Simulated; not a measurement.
# ClF₃MoS: one molecule under many settings

Aim: run ClF₃MoS under a spread of inputs, and see what each costs and gives.

Program: an electronic-structure code, Gaussian basis. Level of theory: the settings change from run to run. These are calculated values, not measurements.

**1. The molecule**

The structure was relaxed beforehand with PBE0-D4 in a triple-zeta def2 set. Mo takes a core potential in def2 sets; no spin-orbit term is included.

6 atoms, charge 0, spin multiplicity 1.

Atoms are counted from 1 here; the program's logs count them from 0.

Bond lengths: F1–Mo2 1.837 Å, Mo2–F3 1.840 Å, Mo2–F4 1.837 Å, Mo2–S5 2.060 Å, Mo2–Cl6 2.259 Å. Angles: F1–Mo2–F3 84.7°, F1–Mo2–F4 151.5°, F1–Mo2–S5 104.2°, F1–Mo2–Cl6 87.3°, F3–Mo2–F4 84.7°, F3–Mo2–S5 107.5°, F3–Mo2–Cl6 147.2°, F4–Mo2–S5 104.2°, F4–Mo2–Cl6 87.3°, S5–Mo2–Cl6 105.3°.

**2. r2SCANh/def2-TZVPD**

Options: D4 dispersion, high accuracy.

The input, in.yaml:

```yaml
crystal:
  periodic: [false, false, false]
  atoms:
    - {symbol: F, position_ang: [-1.369335, 0.742577, -0.968270]}
    - {symbol: Mo, position_ang: [-0.014815, -0.063188, -0.024182]}
    - {symbol: F, position_ang: [-1.040069, -1.583177, -0.179142]}
    - {symbol: F, position_ang: [0.640798, -0.864263, 1.493625]}
    - {symbol: S, position_ang: [1.527497, -0.214175, -1.382034]}
    - {symbol: Cl, position_ang: [0.297925, 1.918327, 1.013802]}
basis:
  gaussian: {orbitals: def2-TZVPD}
hamiltonian: {xc: {name: r2SCANh}, dispersion: d4}
accuracy: high
output: {forces: true}
```

On the command line:

```sh
$ dft run in.yaml --threads 4 --pin off --events-out ev --progress --plain --max-ram 10444MiB
```

Log:

```text
Functional definition: r2SCANh
  name "r2SCANh"
  cite "Bursch, Neugebauer, Ehlert & Grimme, J. Chem. Phys. 156, 134105 (2022) doi:10.1063/5.0086040"
  cite "Furness, Kaplan, Ning, Perdew & Sun, J. Phys. Chem. Lett. 11, 8208 (2020) doi:10.1021/acs.jpclett.0c02405"
  cite "Furness, Kaplan, Ning, Perdew & Sun, J. Phys. Chem. Lett. 11, 9248 (2020) doi:10.1021/acs.jpclett.0c03077"
  parent r2scan
  parameter a = 0.1
  parameter k0 = 0.174
  parameter k1 = 0.065
  parameter a1 = 4.9479
  exchange = (1 - a)*r2scan_x(k0 = k0, k1 = k1, a1 = a1) + a*exact_x
  correlation = r2scan_c
4089 factors; integrals over basis functions are off by at most 1.4e-8 eV
mean field evaluation 1: about -33363.2651 eV, gradient 6.8e1 eV
mean field evaluation 2: about -33266.0778 eV, gradient 2.6e2 eV
mean field evaluation 4: about -33368.2360 eV, gradient 3.0e1 eV
mean field evaluation 8: about -33370.2486 eV, gradient 1.2e0 eV
mean field evaluation 16: about -33370.3415 eV, gradient 1.8e-3 eV
mean field -33370.34147858 eV, -1226.3374301081 hartree, gradient 1.5e-8 eV, S^2 0.000000; 0 other end points of the search recorded, 0 dependent functions left out
the calculation of the forces begins
reference -33370.34148037 eV, -1226.3374301739 hartree; 37, 37 occupied and 215, 215 virtual orbitals, 4089 factors
Total energy: -33370.39461028 eV, -1226.3393826619 hartree
Atom 0 at    -1.369335     0.742577    -0.968270 Å, force    -0.092907     0.039181    -0.054211 eV/Å
Atom 1 at    -0.014815    -0.063188    -0.024182 Å, force    -0.097747     0.034141     0.102121 eV/Å
Atom 2 at    -1.040069    -1.583177    -0.179142 Å, force    -0.058067    -0.075717    -0.001975 eV/Å
Atom 3 at     0.640798    -0.864263     1.493625 Å, force     0.028537    -0.057985     0.094493 eV/Å
Atom 4 at     1.527497    -0.214175    -1.382034 Å, force     0.217651    -0.034750    -0.200372 eV/Å
Atom 5 at     0.297925     1.918327     1.013802 Å, force     0.002533     0.095130     0.059945 eV/Å
Dipole moment:     0.261984     0.066649    -0.170414 e Å
```

It took 22 s on 4 threads of Intel Xeon Platinum 8488C, shared host; peak memory 2 GiB.

Largest force 0.298 eV/Å, dipole 1.53 D.

**3. BLYP/def2-mTZVP**

Set apart from the defaults: D3(BJ) dispersion, relativity set to none, high accuracy.

in.yaml: that of step 2 with these lines changed.

```diff
@@ -10,5 +10,4 @@
 basis:
-  gaussian: {orbitals: def2-TZVPD}
-hamiltonian: {xc: {name: r2SCANh}, dispersion: d4}
+  gaussian: {orbitals: def2-mTZVP}
+hamiltonian: {xc: {name: BLYP}, dispersion: d3bj, pseudopotentials: {relativity: none}}
 accuracy: high
-output: {forces: true}
```

Same command.

Log:

```text
Functional definition: BLYP
  name "BLYP"
  cite "Becke, Phys. Rev. A 38, 3098 (1988) doi:10.1103/PhysRevA.38.3098"
  cite "Lee, Yang & Parr, Phys. Rev. B 37, 785 (1988) doi:10.1103/PhysRevB.37.785"
  parameter beta = 0.0042
  parameter a = 0.04918
  parameter b = 0.132
  parameter c = 0.2533
  parameter d = 0.349
  exchange = b88_x(beta = beta)
  correlation = lyp_c(a = a, b = b, c = c, d = d)
2618 factors; integrals over basis functions are off by at most 2.0e-8 eV
mean field evaluation 1: about -33365.4963 eV, gradient 7.4e1 eV
mean field evaluation 2: about -33136.8406 eV, gradient 3.6e2 eV
mean field evaluation 4: about -33364.9428 eV, gradient 5.7e1 eV
mean field evaluation 8: about -33373.5521 eV, gradient 1.0e0 eV
mean field evaluation 16: about -33373.5480 eV, gradient 4.3e-3 eV
mean field -33373.54804708 eV, -1226.4552693267 hartree, gradient 8.5e-8 eV, S^2 0.000000; 0 other end points of the search recorded, 0 dependent functions left out
reference -33373.54810882 eV, -1226.4552715958 hartree; 37, 37 occupied and 97, 97 virtual orbitals, 2618 factors
Total energy: -33374.03430664 eV, -1226.4731390362 hartree
```

It took 3.2 s on 4 threads of Intel Xeon Platinum 8488C, shared host; peak memory 0.47 GiB.

**4. wB97M-V/def2-SVP**

Options: unrestricted orbitals, finite nuclei, a point charge of 1.00 e beside it.

in.yaml: that of step 3 with these lines changed.

```diff
@@ -10,4 +10,5 @@
 basis:
-  gaussian: {orbitals: def2-mTZVP}
-hamiltonian: {xc: {name: BLYP}, dispersion: d3bj, pseudopotentials: {relativity: none}}
-accuracy: high
+  gaussian: {orbitals: def2-SVP, nuclear_model: gaussian, point_charges: [{charge: 1.00, position_ang: [6.276, -0.897, 0.419]}]}
+magnetization: {spin_polarized: true, initial_magnetization: 0}
+hamiltonian: {xc: {name: wB97M-V}}
+output: {forces: true}
```

Launched as before.

Log:

```text
Functional definition: wB97M-V
  name "wB97M-V"
  cite "Mardirossian & Head-Gordon, J. Chem. Phys. 144, 214110 (2016) doi:10.1063/1.4952647"
  cite "Becke, J. Chem. Phys. 107, 8554 (1997) doi:10.1063/1.475007"
  cite "Vydrov & Van Voorhis, J. Chem. Phys. 133, 244103 (2010) doi:10.1063/1.3521275"
  # Of w^i u^j: cxij and so on, Table III.
  parameter omega = 0.3/bohr
  parameter cx = 0.15
  parameter cx01 = 1.007
  parameter cx10 = 0.259
  parameter css00 = 0.443
  parameter css04 = -1.437
  parameter css10 = -4.535
  parameter css20 = -3.390
  parameter css43 = 4.278
  parameter cos00 = 1.000
  parameter cos10 = 1.358
  parameter cos20 = 2.924
  parameter cos21 = -8.812
  parameter cos60 = -1.390
  parameter cos61 = 9.142
  parameter b = 6.0
  parameter c = 0.01
  gx(w, u) = 1 - cx + cx01*u + cx10*w
  gss(w, u) = css00 + css04*u^4 + css10*w + css20*w^2 + css43*w^4*u^3
  gos(w, u) = cos00 + cos10*w + (cos20 + cos21*u)*w^2 + (cos60 + cos61*u)*w^6
  exchange = spin_sum(e_x_unif_sr(omega)*gx(b97_w, b97_u_x)) + cx*exact_x_sr(omega) + exact_x_lr(omega)
  correlation = spin_sum(e_c_pw_mod_same_spin*gss(b97_w, b97_u_same))
      + integral(e_c_pw_mod_opposite_spin*gos(b97_w_opposite, b97_u_opposite)) + vv10(b, c)
1027 factors; integrals over basis functions are off by at most 8.4e-4 eV
226 factors; integrals over basis functions are off by at most 8.3e-6 eV
mean field evaluation 1: about -33339.6594 eV, gradient 5.0e1 eV
mean field evaluation 2: about -33290.6843 eV, gradient 1.3e2 eV
mean field evaluation 4: about -33349.6785 eV, gradient 6.4e0 eV
mean field evaluation 8: about -33349.9697 eV, gradient 2.6e-1 eV
mean field evaluation 16: about -33349.9704 eV, gradient 1.5e-3 eV
mean field -33349.97039829 eV, -1225.5888067153 hartree, gradient 7.6e-5 eV, S^2 0.000000; 1 other end points of the search recorded, 0 dependent functions left out
the calculation of the forces begins
reference -33349.97048049 eV, -1225.5888097362 hartree; 37, 37 occupied and 72, 72 virtual orbitals, 1027 factors
Total energy: -33349.97048049 eV, -1225.5888097362 hartree
Atom 0 at    -1.369335     0.742577    -0.968270 Å, force     0.302760    -0.136281     0.154590 eV/Å
Atom 1 at    -0.014815    -0.063188    -0.024182 Å, force    -0.590664    -0.106256    -0.325705 eV/Å
Atom 2 at    -1.040069    -1.583177    -0.179142 Å, force     0.177905     0.145059     0.024972 eV/Å
Atom 3 at     0.640798    -0.864263     1.493625 Å, force     0.106759    -0.015903     0.019599 eV/Å
Atom 4 at     1.527497    -0.214175    -1.382034 Å, force    -0.060031     0.000203     0.022238 eV/Å
Atom 5 at     0.297925     1.918327     1.013802 Å, force     0.063853     0.119378     0.078980 eV/Å
Dipole moment:     0.068551     0.119519    -0.155757 e Å
```

It took 9 s on 4 threads of Intel Xeon Platinum 8488C, shared host; peak memory 0.68 GiB.

Largest force 0.683 eV/Å, dipole 1.00 D, ⟨S²⟩ 0.000.

**5. wB97X/def2-TZVPP**

Options: charge +1, multiplicity 2, high accuracy, the search for lower states set to light.

in.yaml: that of step 4 with these lines changed.

```diff
@@ -10,5 +10,8 @@
 basis:
-  gaussian: {orbitals: def2-SVP, nuclear_model: gaussian, point_charges: [{charge: 1.00, position_ang: [6.276, -0.897, 0.419]}]}
-magnetization: {spin_polarized: true, initial_magnetization: 0}
-hamiltonian: {xc: {name: wB97M-V}}
+  gaussian: {orbitals: def2-TZVPP}
+total_charge: 1
+magnetization: {spin_polarized: true, initial_magnetization: 1}
+hamiltonian: {xc: {name: wB97X}}
+accuracy: high
+scf: {lower_state_search: light}
 output: {forces: true}
```

Launched as before.

Log:

```text
Functional definition: wB97X
  name "wB97X"
  cite "Chai & Head-Gordon, J. Chem. Phys. 128, 084106 (2008) doi:10.1063/1.2834918"
  cite "Becke, J. Chem. Phys. 107, 8554 (1997) doi:10.1063/1.475007"
  parameter omega = 0.3/bohr
  parameter cx = 0.157706
  parameter cx1 = 0.726479
  parameter cx2 = 1.04760
  parameter cx3 = -5.70635
  parameter cx4 = 13.2794
  parameter css1 = -4.33879
  parameter css2 = 18.2308
  parameter css3 = -31.7430
  parameter css4 = 17.2901
  parameter cos1 = 2.37031
  parameter cos2 = -11.3995
  parameter cos3 = 6.58405
  parameter cos4 = -3.78132
  # The coefficients of nought are those of the uniform gas.
  exchange = spin_sum(e_x_unif_sr(omega)*poly(b97_u_x, 1 - cx, cx1, cx2, cx3, cx4)) + cx*exact_x_sr(omega)
      + exact_x_lr(omega)
  correlation = spin_sum(e_c_pw_same_spin*poly(b97_u_same, 1, css1, css2, css3, css4))
      + integral(e_c_pw_opposite_spin*poly(b97_u_opposite, 1, cos1, cos2, cos3, cos4))
3889 factors; integrals over basis functions are off by at most 5.1e-8 eV
460 factors; integrals over basis functions are off by at most 1.3e-9 eV
mean field evaluation 1: about -33346.9300 eV, gradient 6.7e1 eV
mean field evaluation 2: about -33244.6271 eV, gradient 2.0e2 eV
mean field evaluation 4: about -33360.1879 eV, gradient 1.3e1 eV
mean field evaluation 8: about -33360.8164 eV, gradient 1.2e0 eV
mean field evaluation 16: about -33360.8429 eV, gradient 3.2e-2 eV
mean field evaluation 32: about -33360.8430 eV, gradient 6.6e-4 eV
mean field evaluation 64: about -33360.4973 eV, gradient 1.8e0 eV
mean field -33360.84296938 eV, -1225.9883663331 hartree, gradient 1.9e-8 eV, S^2 0.817074; 6 other end points of the search recorded, 0 dependent functions left out
the calculation of the forces begins
reference -33360.84296354 eV, -1225.9883661187 hartree; 37, 36 occupied and 196, 197 virtual orbitals, 3889 factors
Total energy: -33360.84296354 eV, -1225.9883661187 hartree
Atom 0 at    -1.369335     0.742577    -0.968270 Å, force     0.818775    -0.291792     0.591929 eV/Å
Atom 1 at    -0.014815    -0.063188    -0.024182 Å, force    -3.606648    -1.027849     2.273992 eV/Å
Atom 2 at    -1.040069    -1.583177    -0.179142 Å, force     0.902124     1.011530    -0.076338 eV/Å
Atom 3 at     0.640798    -0.864263     1.493625 Å, force    -0.313438     0.613182    -0.794770 eV/Å
Atom 4 at     1.527497    -0.214175    -1.382034 Å, force     1.957273     0.047720    -1.566952 eV/Å
Atom 5 at     0.297925     1.918327     1.013802 Å, force     0.241913    -0.352791    -0.427862 eV/Å
Dipole moment:     0.683018     0.350321    -0.329038 e Å
```

Wall time 93 s (4 threads of Intel Xeon Platinum 8488C, shared host); peak memory 3 GiB.

Largest force 4.386 eV/Å, ⟨S²⟩ 0.817.

[end of part 1 of 2]
